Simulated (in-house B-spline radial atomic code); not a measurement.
# At⁴⁹⁺: binding energies from hole states

How much more does a second hole in At⁴⁹⁺ cost because of the first?

Method: Dirac-Hartree-Fock, average of configuration, Fermi nucleus, basis-set limit. Code: in-house B-spline radial atomic code version 1.

## Step 1: The system

| Item | Value |
| --- | --- |
| element | astatine (Z = 85) |
| charge | +49 |
| electrons | 36 |
| configuration | [Ar] 3d10 4s2 4p6 |
| Hamiltonian | Dirac-Coulomb |
| nucleus | Fermi, rms radius 5.539 fm |

Outer shells as boxes (Hund's rule):

[Ar] 3d10 4s2 4p6
```
[Ar] core
3d [↑↓][↑↓][↑↓][↑↓][↑↓]
4s [↑↓]
4p [↑↓][↑↓][↑↓]
```

Settings of the run:

```ini
Z = 85
electrons = 36.0
configuration = [Ar] 3d10 4s2 4p6
hamiltonian = dirac
method = hf
spin_polarised = False
nucleus = fermi
rms_radius = 5.539118752509976
mass_number = 210
atomic_mass = 209.987147423
speed_of_light = 137.035999084
```

From the earlier run of the reference: total energy -21192.237130 hartree. Levels, eight at most:

```
orbital  occupation  energy (eV)  <r> (bohr)
  3s1/2           2     -6818.43      0.1627
  3p1/2           2     -6509.07      0.1534
  3p3/2           4     -5893.77      0.1690
  3d3/2           4     -5404.45      0.1466
  3d5/2           6     -5275.32      0.1513
  4s1/2           2     -3191.44      0.3285
  4p1/2           2     -3044.19      0.3244
  4p3/2           4     -2844.51      0.3472
```

Single holes known from earlier runs (ΔSCF): 1s 98873.2 eV, 2s 20147.2 eV, 2p3/2 16836.7 eV, 3p3/2 5888.52 eV, 3d5/2 5268.72 eV, 4p1/2 3043.37 eV, 4p3/2 2843.84 eV.

## Step 2: The 3d5/2 and 4p1/2 holes

In configurations, a minus sign after the shell means j = l − 1/2 and a plus sign j = l + 1/2; the count of electrons follows.

The settings differ from step 1 so:

```diff
@@ -1,4 +1,4 @@
 Z = 85
-electrons = 36.0
-configuration = [Ar] 3d10 4s2 4p6
+electrons = 34.0
+configuration = 1s2 2s2 2p6 3s2 3p6 3d-4 3d+5 4s2 4p-1 4p+4
 hamiltonian = dirac
```

Results of the run (chosen fields of its result record, rounded):

```text
{
  "status": "converged",
  "iterations": 8,
  "energy [hartree]": {"total": -20883.4795958, "kinetic": 24948.6351918, "nuclear": -49389.9003838, "coulomb": 3849.26261783, "exact_exchange": -291.477021645},
  "breit [hartree]": {"gaunt": 30.12141, "retardation": -3.112968, "frequency_dependence": -0.6860354},
  "qed [hartree]": {"self_energy": 24.32178, "uehling": -5.412927, "wichmann_kroll": 0.2613489},
  "recoil [hartree]": 0.03430523,
  "total_with_corrections [hartree]": -20837.9526876,
  "orbitals [hartree, bohr; first row names the columns]": [
    ["name", "occ", "eps", "<r>"],
    ["1s1/2", 2.0, -3646.6428, 0.015288],
    ["2s1/2", 2.0, -751.54429, 0.063445],
    ["2p1/2", 2.0, -725.87, 0.051948],
    ["2p3/2", 4.0, -629.86271, 0.061121],
    ["3s1/2", 2.0, -258.84657, 0.16191],
    ["3p1/2", 2.0, -247.64827, 0.15278],
    ["3p3/2", 4.0, -224.65298, 0.16798],
    ["3d3/2", 4.0, -207.375, 0.14542],
    ["3d5/2", 5.0, -202.52579, 0.15009],
    ["4s1/2", 2.0, -122.93906, 0.32459],
    ["4p1/2", 1.0, -117.90704, 0.31961],
    ["4p3/2", 4.0, -110.15331, 0.34215]
  ],
  "sum_r [bohr^k]": {"-1": 581.1344, "1": 5.47667, "2": 1.393116},
  "energy_minus_base [hartree]": 308.757534,
  "energy_minus_base_with_corrections [hartree]": 308.398415
}
```

Wall time 0.39 s (1 thread, shared host).

energy_minus_base is the energy less that of the reference run.

## Step 3: The 3p3/2 and 4p1/2 holes

The settings differ from step 2 so:

```diff
@@ -2,3 +2,3 @@
 electrons = 34.0
-configuration = 1s2 2s2 2p6 3s2 3p6 3d-4 3d+5 4s2 4p-1 4p+4
+configuration = 1s2 2s2 2p6 3s2 3p-2 3p+3 3d10 4s2 4p-1 4p+4
 hamiltonian = dirac
```

Main fields:

```text
{
  "status": "converged",
  "iterations": 8,
  "energy [hartree]": {"total": -20860.7676348, "kinetic": 24913.8424125, "nuclear": -49341.8468609, "coulomb": 3857.69177745, "exact_exchange": -290.45496381},
  "breit [hartree]": {"gaunt": 29.92291, "retardation": -3.077546, "frequency_dependence": -0.6571492},
  "qed [hartree]": {"self_energy": 24.27756, "uehling": -5.412706, "wichmann_kroll": 0.2613115},
  "recoil [hartree]": 0.03417379,
  "total_with_corrections [hartree]": -20815.4190794,
  "orbitals [hartree, bohr; first row names the columns]": [
    ["name", "occ", "eps", "<r>"],
    ["1s1/2", 2.0, -3646.9651, 0.015287],
    ["2s1/2", 2.0, -751.12917, 0.063439],
    ["2p1/2", 2.0, -725.55492, 0.051929],
    ["2p3/2", 4.0, -629.45398, 0.061177],
    ["3s1/2", 2.0, -258.26549, 0.16202],
    ["3p1/2", 2.0, -247.27668, 0.15288],
    ["3p3/2", 3.0, -224.60362, 0.16866],
    ["3d3/2", 4.0, -206.94885, 0.1456],
    ["3d5/2", 6.0, -201.98955, 0.15024],
    ["4s1/2", 2.0, -122.86034, 0.32477],
    ["4p1/2", 1.0, -117.84016, 0.31978],
    ["4p3/2", 4.0, -110.05696, 0.34185]
  ],
  "sum_r [bohr^k]": {"-1": 580.5691, "1": 5.462354, "2": 1.388507},
  "energy_minus_base [hartree]": 331.469495,
  "energy_minus_base_with_corrections [hartree]": 330.932023
}
```

It took 0.39 s on 1 thread, shared host.

## Step 4: The 2p3/2 and 3p3/2 holes

The settings differ from step 3 so:

```diff
@@ -2,3 +2,3 @@
 electrons = 34.0
-configuration = 1s2 2s2 2p6 3s2 3p-2 3p+3 3d10 4s2 4p-1 4p+4
+configuration = 1s2 2s2 2p-2 2p+3 3s2 3p-2 3p+3 3d10 4s2 4p6
 hamiltonian = dirac
```

Main fields:

```text
{
  "status": "converged",
  "iterations": 13,
  "energy [hartree]": {"total": -20351.4405675, "kinetic": 24419.9293921, "nuclear": -48187.1573279, "coulomb": 3688.14599473, "exact_exchange": -272.35862634},
  "breit [hartree]": {"gaunt": 28.14783, "retardation": -2.796729, "frequency_dependence": -0.5035827},
  "qed [hartree]": {"self_energy": 24.12648, "uehling": -5.425441, "wichmann_kroll": 0.2618642},
  "recoil [hartree]": 0.03467736,
  "total_with_corrections [hartree]": -20307.5954749,
  "orbitals [hartree, bohr; first row names the columns]": [
    ["name", "occ", "eps", "<r>"],
    ["1s1/2", 2.0, -3660.0563, 0.015281],
    ["2s1/2", 2.0, -758.8117, 0.06324],
    ["2p1/2", 2.0, -735.36817, 0.05169],
    ["2p3/2", 3.0, -603.74362, 0.058012],
    ["3s1/2", 2.0, -261.3781, 0.16093],
    ["3p1/2", 2.0, -250.92298, 0.15135],
    ["3p3/2", 3.0, -262.48935, 0.1704],
    ["3d3/2", 4.0, -210.59587, 0.14384],
    ["3d5/2", 6.0, -205.26044, 0.1486],
    ["4s1/2", 2.0, -124.06643, 0.32242],
    ["4p1/2", 2.0, -118.83957, 0.31736],
    ["4p3/2", 4.0, -111.03043, 0.33893]
  ],
  "sum_r [bohr^k]": {"-1": 566.9847, "1": 5.672495, "2": 1.475187},
  "energy_minus_base [hartree]": 840.796562,
  "energy_minus_base_with_corrections [hartree]": 838.755627
}
```

Wall time 0.56 s (1 thread, shared host).

## Step 5: The 2s and 4p3/2 holes

The settings differ from step 4 so:

```diff
@@ -2,3 +2,3 @@
 electrons = 34.0
-configuration = 1s2 2s2 2p-2 2p+3 3s2 3p-2 3p+3 3d10 4s2 4p6
+configuration = 1s2 2s1 2p6 3s2 3p6 3d10 4s2 4p-2 4p+3
 hamiltonian = dirac
```

Main fields:

```text
{
  "status": "converged",
  "iterations": 8,
  "energy [hartree]": {"total": -20343.8784882, "kinetic": 24148.5338927, "nuclear": -47974.969304, "coulomb": 3758.3286623, "exact_exchange": -275.771739234},
  "breit [hartree]": {"gaunt": 28.61551, "retardation": -2.980931, "frequency_dependence": -0.697326},
  "qed [hartree]": {"self_energy": 22.88143, "uehling": -5.094293, "wichmann_kroll": 0.2465691},
  "recoil [hartree]": 0.03276166,
  "total_with_corrections [hartree]": -20300.8747647,
  "orbitals [hartree, bohr; first row names the columns]": [
    ["name", "occ", "eps", "<r>"],
    ["1s1/2", 2.0, -3656.5358, 0.015288],
    ["2s1/2", 1.0, -757.2972, 0.063442],
    ["2p1/2", 2.0, -731.34247, 0.051725],
    ["2p3/2", 4.0, -634.43353, 0.0609],
    ["3s1/2", 2.0, -259.74809, 0.16129],
    ["3p1/2", 2.0, -249.03632, 0.15183],
    ["3p3/2", 4.0, -225.80392, 0.16738],
    ["3d3/2", 4.0, -208.58049, 0.14447],
    ["3d5/2", 6.0, -203.59934, 0.14917],
    ["4s1/2", 2.0, -123.14432, 0.32385],
    ["4p1/2", 2.0, -118.064, 0.31892],
    ["4p3/2", 3.0, -110.47153, 0.34102]
  ],
  "sum_r [bohr^k]": {"-1": 564.4833, "1": 5.518344, "2": 1.387963},
  "energy_minus_base [hartree]": 848.358642,
  "energy_minus_base_with_corrections [hartree]": 845.476338
}
```

Run time: 0.39 s. Hardware: 1 thread, shared host.

## Step 6: The 1s and 1s holes

The settings differ from step 5 so:

```diff
@@ -2,3 +2,3 @@
 electrons = 34.0
-configuration = 1s2 2s1 2p6 3s2 3p6 3d10 4s2 4p-2 4p+3
+configuration = 2s2 2p6 3s2 3p6 3d10 4s2 4p6
 hamiltonian = dirac
```

Main fields:

```text
{
  "status": "converged",
  "iterations": 8,
  "energy [hartree]": {"total": -13866.9586308, "kinetic": 15966.4609546, "nuclear": -33014.3865656, "coulomb": 3415.28459559, "exact_exchange": -234.317615363},
  "breit [hartree]": {"gaunt": 9.366652, "retardation": -0.8317948, "frequency_dependence": -0.03827463},
  "qed [hartree]": {"self_energy": 5.812281, "uehling": -1.054942, "wichmann_kroll": 0.05093472},
  "recoil [hartree]": 0.02754568,
  "total_with_corrections [hartree]": -13853.6262284,
  "orbitals [hartree, bohr; first row names the columns]": [
    ["name", "occ", "eps", "<r>"],
    ["2s1/2", 2.0, -775.58836, 0.06236],
    ["2p1/2", 2.0, -758.41193, 0.050517],
    ["2p3/2", 4.0, -654.35406, 0.059782],
    ["3s1/2", 2.0, -265.24556, 0.15906],
    ["3p1/2", 2.0, -255.60087, 0.14885],
    ["3p3/2", 4.0, -230.88236, 0.16443],
    ["3d3/2", 4.0, -212.82697, 0.14207],
    ["3d5/2", 6.0, -207.51617, 0.14688],
    ["4s1/2", 2.0, -125.11956, 0.31978],
    ["4p1/2", 2.0, -120.17687, 0.3138],
    ["4p3/2", 4.0, -112.08869, 0.33658]
  ],
  "sum_r [bohr^k]": {"-1": 388.4196, "1": 5.80147, "2": 1.479345},
  "energy_minus_base [hartree]": 7325.2785,
  "energy_minus_base_with_corrections [hartree]": 7292.72487
}
```

Wall time 0.35 s (1 thread, shared host).

## Step 7: Results

| two holes | ΔSCF (eV) | less the two single holes (eV) |
| --- | --- | --- |
| 3d5/2 and 4p1/2 | 8401.72 | 89.63 |
| 3p3/2 and 4p1/2 | 9019.74 | 87.85 |
| 2p3/2 and 3p3/2 | 22879.2 | 153.97 |
| 2s and 4p3/2 | 23085.0 | 93.99 |
| 1s and 1s | 199331.0 | 1584.59 |

What this shows: Two holes cost more than the sum of each, because the second electron leaves a more charged ion. The excess runs from 87.9 eV (3p3/2 and 4p1/2) to 1584.6 eV (1s and 1s); it tends to be largest where both holes are compact. Two partly filled shells share a symmetry and can mix in the average, which may lower the energy, in these hole states: 2p3/2 and 3p3/2. Values are for the free ion, measured from the vacuum level.
